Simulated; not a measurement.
# Mg: response to strain

Mg is deformed so: equal xx and yy strain of +3 %. What stress and forces result, by LAPW, PAW and all-electron datasets made for the crystal?

Method: DFT PBE, scalar-relativistic.

**1. The starting structure**

It takes space group Fm-3m (No. 225, cubic). The conventional cell has a = 4.489 Å, b = 4.489 Å, c = 4.489 Å, α = 90.00°, β = 90.00°, γ = 90.00°. Mg (site symmetry m-3m) is surrounded by 12 Mg at 3.17 Å.

Coordinates:

```xyz
1
Lattice="0.0000 2.2443 2.2443 2.2443 0.0000 2.2443 2.2443 2.2443 0.0000" Properties=species:S:1:pos:R:3 pbc="T T T"
Mg    0.0000    0.0000    0.0000
```

**2. After the deformation**

Space group Fm-3m before, I4/mmm after.

**3. Full-potential LAPW**

input.yaml

```yaml
crystal:
  lattice:
    - [0.0, 2.31158368, 2.244256]
    - [2.31158368, 0.0, 2.244256]
    - [2.31158368, 2.31158368, 0.0]
  atoms:
    - { symbol: Mg, position: [0.0, 0.0, 0.0] }
kpoints:
  mp_grid: { grid: [16, 16, 16] }
  band_path:
    path:
      - [0.0, 0.0, 0.0]
      - [0.0, 0.5, 0.5]
      - [0.25, 0.75, 0.5]
      - [0.0, 0.5, 0.0]
      - [0.0, 0.0, 0.0]
      - [0.5, 0.5, 0.0]
      - [0.3826125, 0.6173875, 0.0]
      - [-0.3826125, 0.3826125, 0.0]
      - [0.0, 0.0, 0.0]
    npoints: 5
scf:
  occupations: { method: fermi_dirac, width: 0.03 }
hamiltonian:
  xc: pbe
  pseudopotentials: { kind: all_electron, lapw: { basis_error: 0.001 } }
output:
  forces: true
  stress: true
  eigenvalues: true
```

Run with:

```sh
> dft run input.yaml --threads 1 --pin off --max-ram 3072MiB --backend cpu --events-out ev --progress --plain --runs-dir out
```

Standard output, shortened:

```text
LAPW: plane waves up to 5.157 Å⁻¹, error target 1.0e-3 eV per atom; small_component_spin mean_spin; Mg in spheres of 1.611 Å, 10 of its electrons in bands, Dirac shells []
[...]
Pseudopotentials: kind: all_electron
Pseudopotential: Mg, LAPW, valence charge 10, Koelling and Harmon's equation, gaussian nucleus
Functional definition: PBE
[...]
Crystal: 1 atoms, lattice volume = 23.984 Å³
Basis set: ecut = 101.34227989488691 eV, 59 PW (Γ), exchange–correlation at level 2
Bands: 9, of which v1, the nominal top of the filled ones, is band 5 counted from 1 (4 counted from 0)
Symmetry: 16 space group operations
Space group: I4/mmm (ITA 139), of the structure as read, at distance tolerance 2.9e-5 Å
k-points: 349 of 4096
[...]
SCF iter   1: F=—  HF=-5451.377539 eV  |F-HF|=—  |Δ(HF+E_count)|=         —  Δρ=6.96e-3  dr2=9.97e-3  ethr=9.98e-5  ⟨swp⟩=3.3  Hψ=24963  notcnv=0
[...]
SCF iter   5: F=-5451.370506 eV  HF=-5451.370506 eV  |F-HF|=3.53e-9  |Δ(HF+E_count)|=   3.13e-7  Δρ=3.76e-6  dr2=2.48e-9  ethr=7.74e-9  ⟨swp⟩=2.0  Hψ=9047  notcnv=0
[...]
NSCF: frozen V_eff on 41 k-points
SCF converged after 5 iterations
Free energy (F): -5451.370506 eV
[...]
E sigma→0 (E₀):  -5451.369954 eV
Entropy (-TS):   -0.001104 eV (-1.104 meV/atom)
Fermi energy:    5.037009 eV
[...]
--- Forces (eV/Å), atoms counted from 1 ---
  atom   1  Mg    -0.00000000    -0.00000000     0.00000000
[...]
--- Stress (GPa, compression-positive) ---
       -1.206282       0.000000       0.000000
        0.000000      -1.206282       0.000000
        0.000000       0.000000      -1.277977
  P = ⅓ Tr σ = -1.2302 GPa (-12.302 kbar)
--- Band table (eV; the first three rows and the last of 349) ---
  k-point 0: bands = ["-71.0096", "-37.7536", "-37.7509", "-37.7509", "-1.6934", "17.0684", "17.0684", "17.2721", "18.8076"]
[...]
```

It took 7.3 s on 1 thread of Intel Xeon Platinum 8375C at 2.90GHz (Ice Lake), shared host; peak memory 0.3 GiB.

This run gives: pressure -1.23 GPa; no gap.

**4. PAW with frozen cores**

input.yaml

```yaml
crystal:
  lattice:
    - [0.0, 2.31158368, 2.244256]
    - [2.31158368, 0.0, 2.244256]
    - [2.31158368, 2.31158368, 0.0]
  atoms:
    - { symbol: Mg, position: [0.0, 0.0, 0.0] }
kpoints:
  mp_grid: { grid: [16, 16, 16] }
scf:
  occupations: { method: fermi_dirac, width: 0.03 }
hamiltonian:
  xc: pbe
  pseudopotentials: { kind: paw }
output:
  forces: true
  stress: true
  eigenvalues: true
  efg: { contact_densities: true }
```

Run with:

```sh
> dft run input.yaml --threads 1 --pin off --max-ram 3072MiB --backend cpu --events-out ev --progress --plain --runs-dir out
```

Standard output, shortened:

```text
[...]
Pseudopotentials: kind: paw
Pseudopotential: Mg, paw, valence charge 10, recommended cutoff 420 eV (normal)
[... 1 set-up line as earlier in the session ...]
[...]
Crystal: 1 atoms, lattice volume = 23.984 Å³
Basis set: ecut = 420 eV, 499 PW (Γ), exchange–correlation on 48×48×48 points (8 copies of the dense FFT grid, shifted against one another)
Bands: 9, of which v1, the nominal top of the filled ones, is band 5 counted from 1 (4 counted from 0)
[... 2 set-up lines as earlier in the session ...]
k-points: 349 of 4096
[...]
SCF iter   1: F=—  HF=-1923.785782 eV  |F-HF|=—  |Δ(HF+E_count)|=         —  Δρ=4.96e-4  dr2=3.37e-5  ethr=1.77e-3  ⟨swp⟩=6.0  Hψ=23064  notcnv=0
[...]
SCF iter   6: F=-1923.785913 eV  HF=-1923.785913 eV  |F-HF|=6.53e-11  |Δ(HF+E_count)|=   1.54e-9  Δρ=6.47e-7  dr2=4.37e-11  ethr=1.64e-11  ⟨swp⟩=1.3  Hψ=9221  notcnv=0
[...]
SCF converged after 6 iterations
Free energy (F): -1923.785913 eV
[...]
E sigma→0 (E₀):  -1923.785361 eV
Entropy (-TS):   -0.001104 eV (-1.104 meV/atom)
Fermi energy:    5.283138 eV
[...]
--- Forces (eV/Å), atoms counted from 1 ---
  atom   1  Mg     0.00000000    -0.00000000     0.00000000
[...]
--- Stress (GPa, compression-positive) ---
       -1.191510       0.000000       0.000000
        0.000000      -1.191510       0.000000
        0.000000      -0.000000      -1.262963
  P = ⅓ Tr σ = -1.2153 GPa (-12.153 kbar)
--- PAW observables at the nuclei: V_zz in 10²¹ V/m², potentials from the cell's mean, atoms counted from 1 ---
  atom   1  Mg V_zz =    +0.106100   η = 0.0000   by run symmetry: allowed
            electrostatic potential = -1098.202072 V   contact ρ = 7801.026797 e/Å³
--- Band table (eV; the first three rows and the last of 349) ---
  k-point 0: bands = ["-70.7619", "-37.5040", "-37.5013", "-37.5013", "-1.4478", "17.3009", "17.3009", "17.5049", "19.0518"]
[...]
```

Wall time 3.3 s (1 thread of Intel Xeon Platinum 8375C at 2.90GHz (Ice Lake), shared host); peak memory 0.4 GiB.

Read from it: pressure -1.22 GPa; no gap; Vzz Mg 0.11 (η = 0.00) (10²¹ V/m²).

**5. Datasets made for this crystal**

input.yaml: that of step 4 with these lines changed.

```diff
@@ -13,3 +13,3 @@
   xc: pbe
-  pseudopotentials: { kind: paw }
+  pseudopotentials: { kind: all_electron, datasets: crystal }
 output:
```

Run with:

```sh
> dft run input.yaml --threads 1 --pin off --max-ram 3072MiB --backend cpu --events-out ev --progress --plain --runs-dir out
```

Standard output, shortened:

```text
[...]
[... 1 set-up line as earlier in the session ...]
Pseudopotential: Mg, paw, valence charge 2, recommended cutoff 100 eV (normal), Koelling and Harmon's equation, gaussian nucleus
[... 1 set-up line as earlier in the session ...]
[...]
Crystal: 1 atoms, lattice volume = 23.984 Å³
Basis set: ecut = 100 eV, 59 PW (Γ), exchange–correlation on 24×24×24 points (8 copies of the dense FFT grid, shifted against one another)
Bands: 5, of which v1, the nominal top of the filled ones, is band 1 counted from 1 (0 counted from 0)
[... 2 set-up lines as earlier in the session ...]
k-points: 349 of 4096
[...]
SCF iter   1: F=—  HF=-5451.380750 eV  |F-HF|=—  |Δ(HF+E_count)|=         —  Δρ=1.34e-2  dr2=5.44e-2  ethr=2.64e-3  ⟨swp⟩=2.9  Hψ=10653  notcnv=0
[...]
Past the cutoffs: a stress includes 0.0004 GPa for waves and charges beyond them, in addition to the slope of what the spheres take
In the spheres:  the bands' charges fall short by 3.6e-7 e at most (sound up to 1e-3)
Fermi energy:    5.037012 eV
[...]
  The terms above E_closure are by the made datasets' own strengths, without shells solved beside the bands.
--- Forces (eV/Å), atoms counted from 1 ---
  atom   1  Mg    -0.00000000     0.00000000     0.00000000
[...]
--- Stress (GPa, compression-positive) ---
       -1.210680       0.000000       0.000000
        0.000000      -1.210680       0.000000
        0.000000       0.000000      -1.281859
  P = ⅓ Tr σ = -1.2344 GPa (-12.344 kbar)
--- PAW observables at the nuclei: V_zz in 10²¹ V/m², potentials from the cell's mean, atoms counted from 1 ---
  atom   1  Mg V_zz =    +0.109107   η = 0.0000   by run symmetry: allowed
            electrostatic potential = -1098.179385 V   contact ρ = 7805.406511 e/Å³
--- Band table (eV; the first three rows and the last of 349) ---
  k-point 0: bands = ["-1.6934", "17.0687", "17.0687"]
[...]
```

Run time: 3.9 s. Hardware: 1 thread of Intel Xeon Platinum 8375C at 2.90GHz (Ice Lake), shared host; peak memory 0.31 GiB.

Result: pressure -1.23 GPa; no gap; Vzz Mg 0.11 (η = 0.00) (10²¹ V/m²).

**6. Side by side**

Stress (GPa, compression positive):

```csv
method,xx,yy,zz,yz,xz,xy
LAPW,-1.21,-1.21,-1.28,0.00,0.00,0.00
PAW,-1.19,-1.19,-1.26,0.00,0.00,0.00
crystal datasets,-1.21,-1.21,-1.28,0.00,0.00,0.00
```

| method | pressure (GPa) | Vzz Mg (10²¹ V/m²) | SCF cycles, all passes |
| --- | --- | --- | --- |
| LAPW | -1.23 | – | 5 |
| PAW | -1.22 | 0.11 | 6 |
| crystal datasets | -1.23 | 0.11 | 5 |

**7. Summary of results**

```
                                 quantity                                              value
                                 pressure  LAPW -1.23, PAW -1.22, crystal datasets -1.23 GPa
largest shear or deviatoric stress (LAPW)                                           0.05 GPa
```

**Reading.** The largest part of the stress beyond the pressure is 0.05 GPa in size, in the zz component. No run of the undeformed cell stands beside it, so the pressure holds what the given cell had before the change. PAW: stress within 0.02 GPa of LAPW. Crystal datasets: stress within 0.01 GPa of LAPW.
